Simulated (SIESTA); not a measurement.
# LiBr in SIESTA: the effect of strain zz

The system is LiBr.

```
Br Li
1.0
     0.00000    2.75065    2.64062
     2.75065    0.00000    2.64062
     2.75065    2.75065    0.00000
Br Li
1 1
Direct
  0.50000 0.50000 0.50000
  0.00000 0.00000 0.00000
```

The cell isn't the ideal one: cell strained along z.

Alike in all runs:

- Program: SIESTA 5.4.2
- Task: single point
- Functional: PBE
- Potentials or basis: PseudoDojo 0.4 standard (PBE files)
- Basis: DZP (energy shift 0.003 Ry; two zetas on semicore shells)
- Grid cutoff: 800 Ry
- Energy shift: 0.003 Ry
- k mesh: 8 × 8 × 8
- Occupations: fermi-dirac, width 0.05 eV
- Spin: no spin polarisation

```csv
strain zz,gap on the mesh (eV),pressure (GPa)
-0.04,5.29,1.7
-0.02,5.20,1.0
-0.01,5.16,0.7
0,5.12,0.4
0.01,?,?
0.02,4.98,-0.1
0.04,4.85,-0.5
```

Question: What does the run with strain zz 0.01 give?

Answer: gap on the mesh 5.05 eV; pressure 0.1 GPa.

Worked out: A parabola through the other rows of the pressure, of slope -25.1 GPa per unit of strain zz there, gives 0.1 GPa, against the run's 0.1.

Caveats: the basis of atomic orbitals isn't converged, which shifts pressures, moduli and gaps.

A k mesh can miss the band edges.

Run times: 7 timed runs behind this (PBE single point; inputs of 2 atoms) took 16 to 21 s of wall time each (median 20 s), on one thread of Intel Xeon 6975P-C (Granite Rapids). The hosts were shared with other jobs.
